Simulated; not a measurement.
# Ta₂N: an internal coordinate against the cell, part 4 of 4

Aim: map the energy of Ta2N (P-31m, No. 162; 9 atoms in the cell) over two coordinates, and find its wells, ridges and stiffness.

DFT PBE, scalar-relativistic, plane waves, PAW. The steps go on from the part before.

### Step 10. Point (−0.062 Å, 0.858)

The input, input.yaml:

```yaml
crystal:
  lattice:
    - [5.4639445277, 0.0, 0.0]
    - [-2.7319722638, 4.7319147659, 0.0]
    - [0.0, 0.0, 4.6875180103]
  atoms:
    - { symbol: Ta, position: [0.6553111351, 0.6553111351, 0.7528547364] }
    - { symbol: Ta, position: [0.0, 0.3446888649, 0.7528547364] }
    - { symbol: Ta, position: [0.3446888649, 0.0, 0.7528547364] }
    - { symbol: Ta, position: [0.3446888649, 0.3446888649, 0.2471452636] }
    - { symbol: Ta, position: [0.0, 0.6553111351, 0.2471452636] }
    - { symbol: Ta, position: [0.6553111351, 0.0, 0.2471452636] }
    - { symbol: "N", position: [0.6666666667, 0.3333333333, 0.5] }
    - { symbol: "N", position: [0.3333333333, 0.6666666667, 0.5] }
    - { symbol: "N", position: [0.0, 0.0, 0.0] }
basis:
  ecutwfc: 520.0
kpoints:
  mp_grid: { grid: [9, 9, 8] }
hamiltonian:
  xc: pbe
  pseudopotentials: { kind: paw, paw: { folder: soft_1 } }
scf:
  occupations: { method: gaussian, width: 0.15 }
output:
  forces: true
  stress: true
  eigenvalues: true
```

Started as:

```console
> dft run input.yaml --threads 4 --pin off --max-ram 8192MiB --backend cpu --events-out ev --progress --plain --runs-dir out
```

The program printed (excerpt; [...] marks lines left out):

```text
[...]
SCF converged after 9 iterations
Free energy (F): -60758.923278 eV
[...]
E sigma→0 (E₀):  -60758.904162 eV
Entropy (-TS):   -0.038231 eV (-4.248 meV/atom)
Fermi energy:    19.545649 eV
[...]
--- Forces (eV/Å), atoms counted from 1 ---
  atom   1  Ta     0.70402993     1.21941561     0.52881716
  atom   2  Ta     0.70402993    -1.21941561     0.52881716
  atom   3  Ta    -1.40805986     0.00000000     0.52881716
[...]
  atom   5  Ta    -0.70402993     1.21941561    -0.52881716
  atom   6  Ta     1.40805986    -0.00000000    -0.52881716
  atom   7  N      0.00000000     0.00000000    -0.00000000
  atom   8  N     -0.00000000     0.00000000     0.00000000
[...]
--- Stress (GPa, compression-positive) ---
       -5.695728      -0.000000      -0.000000
       -0.000000      -5.695728      -0.000000
       -0.000000      -0.000000      17.489534
  P = ⅓ Tr σ = 2.0327 GPa (20.327 kbar)
--- Band table (eV; the first three rows and the last of 81) ---
[...]
```

Wall time 7.8 s (4 threads of AMD EPYC 7B13 (Zen 3), shared host); peak memory 0.92 GiB.

That is 86 meV/atom from the zero.

### Step 11. Point (−0.062 Å, 0.933)

input.yaml: that of step 10 with these lines changed.

```diff
@@ -2,5 +2,5 @@
   lattice:
-    - [5.4639445277, 0.0, 0.0]
-    - [-2.7319722638, 4.7319147659, 0.0]
-    - [0.0, 0.0, 4.6875180103]
+    - [5.3140726747, 0.0, 0.0]
+    - [-2.6570363373, 4.6021219338, 0.0]
+    - [0.0, 0.0, 4.9556489437]
   atoms:
```

Started as:

```console
> dft run input.yaml --threads 4 --pin off --max-ram 8192MiB --backend cpu --events-out ev --progress --plain --runs-dir out
```

The program printed (excerpt; [...] marks lines left out):

```text
Warning: RAYON_NUM_THREADS=4 ignored (pool sized by the plan → 4); use --threads N
[...]
Pseudopotentials: kind: paw
Pseudopotential: Ta, paw, valence charge 13, recommended cutoff 420 eV (normal), <dir>
Pseudopotential: N, paw, valence charge 5, recommended cutoff 420 eV (normal), <dir>
Functional definition: PBE
[...]
Crystal: 9 atoms, lattice volume = 121.195 Å³
[...]
  atom   5  Ta    -0.69644478     1.20627775    -0.58844895
  atom   6  Ta     1.39288956    -0.00000000    -0.58844895
  atom   7  N      0.00000000    -0.00000000    -0.00000000
  atom   8  N     -0.00000000     0.00000000     0.00000000
[...]
--- Stress (GPa, compression-positive) ---
        0.372977      -0.000000       0.000000
       -0.000000       0.372977       0.000000
        0.000000       0.000000       1.629854
  P = ⅓ Tr σ = 0.7919 GPa (7.919 kbar)
--- Band table (eV; the first three rows and the last of 81) ---
[...]
```

Run time: 8.3 s. Hardware: 4 threads of AMD EPYC 7B13 (Zen 3), shared host; peak memory 0.91 GiB.

Energy on the map's scale: 30 meV/atom.

### Step 12. The run at (0.125 Å, 0.914)

The input, input.yaml:

```yaml
crystal:
  lattice:
    - [5.349981477, 0.0, 0.0]
    - [-2.6749907385, 4.6332198689, 0.0]
    - [0.0, 0.0, 4.8893480719]
  atoms:
    - { symbol: Ta, position: [0.6905948076, 0.6905948076, 0.7528547364] }
    - { symbol: Ta, position: [0.0, 0.3094051924, 0.7528547364] }
    - { symbol: Ta, position: [0.3094051924, 0.0, 0.7528547364] }
    - { symbol: Ta, position: [0.3094051924, 0.3094051924, 0.2471452636] }
    - { symbol: Ta, position: [0.0, 0.6905948076, 0.2471452636] }
    - { symbol: Ta, position: [0.6905948076, 0.0, 0.2471452636] }
    - { symbol: "N", position: [0.6666666667, 0.3333333333, 0.5] }
    - { symbol: "N", position: [0.3333333333, 0.6666666667, 0.5] }
    - { symbol: "N", position: [0.0, 0.0, 0.0] }
basis:
  ecutwfc: 520.0
kpoints:
  mp_grid: { grid: [9, 9, 8] }
hamiltonian:
  xc: pbe
  pseudopotentials: { kind: paw, paw: { folder: soft_1 } }
scf:
  occupations: { method: gaussian, width: 0.15 }
output:
  forces: true
  stress: true
  eigenvalues: true
```

Started as:

```console
> dft run input.yaml --threads 4 --pin off --max-ram 8192MiB --backend cpu --events-out ev --progress --plain --runs-dir out
```

The program printed (excerpt; [...] marks lines left out):

```text
[...]
SCF converged after 8 iterations
Free energy (F): -60758.443640 eV
[...]
E sigma→0 (E₀):  -60758.419667 eV
Entropy (-TS):   -0.047945 eV (-5.327 meV/atom)
Fermi energy:    19.287192 eV
[...]
--- Forces (eV/Å), atoms counted from 1 ---
  atom   1  Ta    -1.71537735    -2.97112073    -1.38851749
  atom   2  Ta    -1.71537735     2.97112073    -1.38851749
  atom   3  Ta     3.43075471    -0.00000000    -1.38851749
[...]
  atom   5  Ta     1.71537735    -2.97112073     1.38851749
  atom   6  Ta    -3.43075471     0.00000000     1.38851749
  atom   7  N      0.00000000     0.00000000     0.00000000
  atom   8  N     -0.00000000    -0.00000000    -0.00000000
[...]
--- Stress (GPa, compression-positive) ---
        4.730422       0.000000      -0.000000
       -0.000000       4.730422       0.000000
       -0.000000       0.000000       7.847424
  P = ⅓ Tr σ = 5.7694 GPa (57.694 kbar)
--- Band table (eV; the first three rows and the last of 81) ---
[...]
```

It took 8.3 s on 4 threads of AMD EPYC 7B13 (Zen 3), shared host; peak memory 0.91 GiB.

On the map this point reads 140 meV/atom.

### Step 13. Point (0.188 Å, 0.989)

The input, input.yaml:

```yaml
crystal:
  lattice:
    - [5.2118624604, 0.0, 0.0]
    - [-2.6059312302, 4.5136052918, 0.0]
    - [0.0, 0.0, 5.1519260421]
  atoms:
    - { symbol: Ta, position: [0.7023560318, 0.7023560318, 0.7528547364] }
    - { symbol: Ta, position: [0.0, 0.2976439682, 0.7528547364] }
    - { symbol: Ta, position: [0.2976439682, 0.0, 0.7528547364] }
    - { symbol: Ta, position: [0.2976439682, 0.2976439682, 0.2471452636] }
    - { symbol: Ta, position: [0.0, 0.7023560318, 0.2471452636] }
    - { symbol: Ta, position: [0.7023560318, 0.0, 0.2471452636] }
    - { symbol: "N", position: [0.6666666667, 0.3333333333, 0.5] }
    - { symbol: "N", position: [0.3333333333, 0.6666666667, 0.5] }
    - { symbol: "N", position: [0.0, 0.0, 0.0] }
basis:
  ecutwfc: 520.0
kpoints:
  mp_grid: { grid: [9, 9, 8] }
hamiltonian:
  xc: pbe
  pseudopotentials: { kind: paw, paw: { folder: soft_1 } }
scf:
  occupations: { method: gaussian, width: 0.15 }
output:
  forces: true
  stress: true
  eigenvalues: true
```

Started as:

```console
> dft run input.yaml --threads 4 --pin off --max-ram 8192MiB --backend cpu --events-out ev --progress --plain --runs-dir out
```

The program printed (excerpt; [...] marks lines left out):

```text
Warning: RAYON_NUM_THREADS=4 ignored (pool sized by the plan → 4); use --threads N
[...]
Pseudopotentials: kind: paw
Pseudopotential: Ta, paw, valence charge 13, recommended cutoff 420 eV (normal), <dir>
Pseudopotential: N, paw, valence charge 5, recommended cutoff 420 eV (normal), <dir>
Functional definition: PBE
[...]
Crystal: 9 atoms, lattice volume = 121.195 Å³
[...]
  atom   5  Ta     3.01619823    -5.22420858     2.00818219
  atom   6  Ta    -6.03239646    -0.00000000     2.00818219
  atom   7  N     -0.00000000     0.00000000     0.00000000
  atom   8  N      0.00000000    -0.00000000     0.00000000
[...]
--- Stress (GPa, compression-positive) ---
       19.513236       0.000000      -0.000000
       -0.000000      19.513236      -0.000000
       -0.000000      -0.000000      -0.117471
  P = ⅓ Tr σ = 12.9697 GPa (129.697 kbar)
--- Band table (eV; the first three rows and the last of 81) ---
[...]
```

Wall time 8.2 s (4 threads of AMD EPYC 7B13 (Zen 3), shared host); peak memory 0.91 GiB.

On the map this point reads 372 meV/atom.

### Step 14. All points together

81 points were computed. Energies in meV/atom, from the relaxed crystal:

```csv
"c/a of the conventional cell at fixed volume ↓, shift of Ta1 along [1 1 0], its symmetry partners moved alike (measured in the relaxed cell) (Å) →",−0.250,−0.188,−0.125,−0.062,0.000,0.062,0.125,0.188,0.250
1.007,520,307,156,67,41,81,194,395,699
0.989,500,289,138,50,24,62,174,372,674
0.970,485,275,126,38,11,47,157,353,653
0.951,476,267,118,31,3,38,146,339,636
0.933,471,264,116,30,0,33,140,330,624
0.914,473,267,121,34,3,35,140,328,617
0.895,481,277,132,45,13,44,147,332,617
0.877,496,293,149,62,30,60,161,344,625
0.858,518,317,173,86,55,85,184,363,640
```

On the same grid, pressure (GPa):

```
c/a of the conventional cell at fixed volume ↓, shift of Ta1 along [1 1 0], its symmetry partners moved alike (measured in the relaxed cell) (Å) →  −0.250  −0.188  −0.125  −0.062  0.000  0.062  0.125  0.188  0.250
                                                                                                                                             1.007    14.7     8.5     3.9     1.1    0.4    1.9    6.0   13.2   23.8
                                                                                                                                             0.989    14.6     8.3     3.7     0.9    0.1    1.7    5.8   13.0   23.5
                                                                                                                                             0.970    14.6     8.3     3.6     0.8    0.0    1.5    5.7   12.8   23.4
                                                                                                                                             0.951    14.8     8.4     3.6     0.7    0.0    1.5    5.6   12.8   23.3
                                                                                                                                             0.933    15.0     8.5     3.7     0.8    0.0    1.5    5.6   12.8   23.3
                                                                                                                                             0.914    15.4     8.8     3.9     1.0    0.2    1.6    5.8   12.9   23.5
                                                                                                                                             0.895    15.9     9.2     4.2     1.2    0.4    1.9    6.0   13.1   23.7
                                                                                                                                             0.877    16.5     9.7     4.6     1.6    0.7    2.2    6.3   13.5   24.0
                                                                                                                                             0.858    17.1    10.2     5.1     2.0    1.1    2.6    6.8   13.9   24.4
```

### Step 15. Outcome

This closing draws on all 4 parts. Changes of volume or cell count from the first structure of part 1.

| quantity | value |
| --- | --- |
| relaxed cell | a = 5.314 Å, b = 5.314 Å, c = 4.956 Å, α = 90.00°, β = 90.00°, γ = 120.00° |
| space group (0.01 Å) | P-31m (No. 162) |
| volume | 13.47 Å³/atom |
| lowest point | (0.000 Å, 0.933), 0 meV/atom |
| highest computed point | (0.250 Å, 1.007), 699 meV/atom above the lowest |
| pressure (GPa) | 0.0 at (0.000 Å, 0.951) to 24.4 at (0.250 Å, 0.858); 0.0 at the lowest point |
| time for all points | 11 min on 4 threads, shared host |

What this shows: Relaxation raised the volume by 1.0 %. The lowest computed point is at (0.000 Å, 0.933), which is the relaxed crystal itself. The grid shows no other well, apart from its symmetry copies. The highest computed point, (0.250 Å, 1.007), lies 699 meV/atom above the lowest. Round the minimum the two coordinates are nearly uncoupled. A rigid map gives upper bounds: relaxing the other coordinates can only lower a point. The runs treat Ta without spin-orbit coupling. The final runs have no spin polarisation, so no magnetic state was tried and one may lie lower.
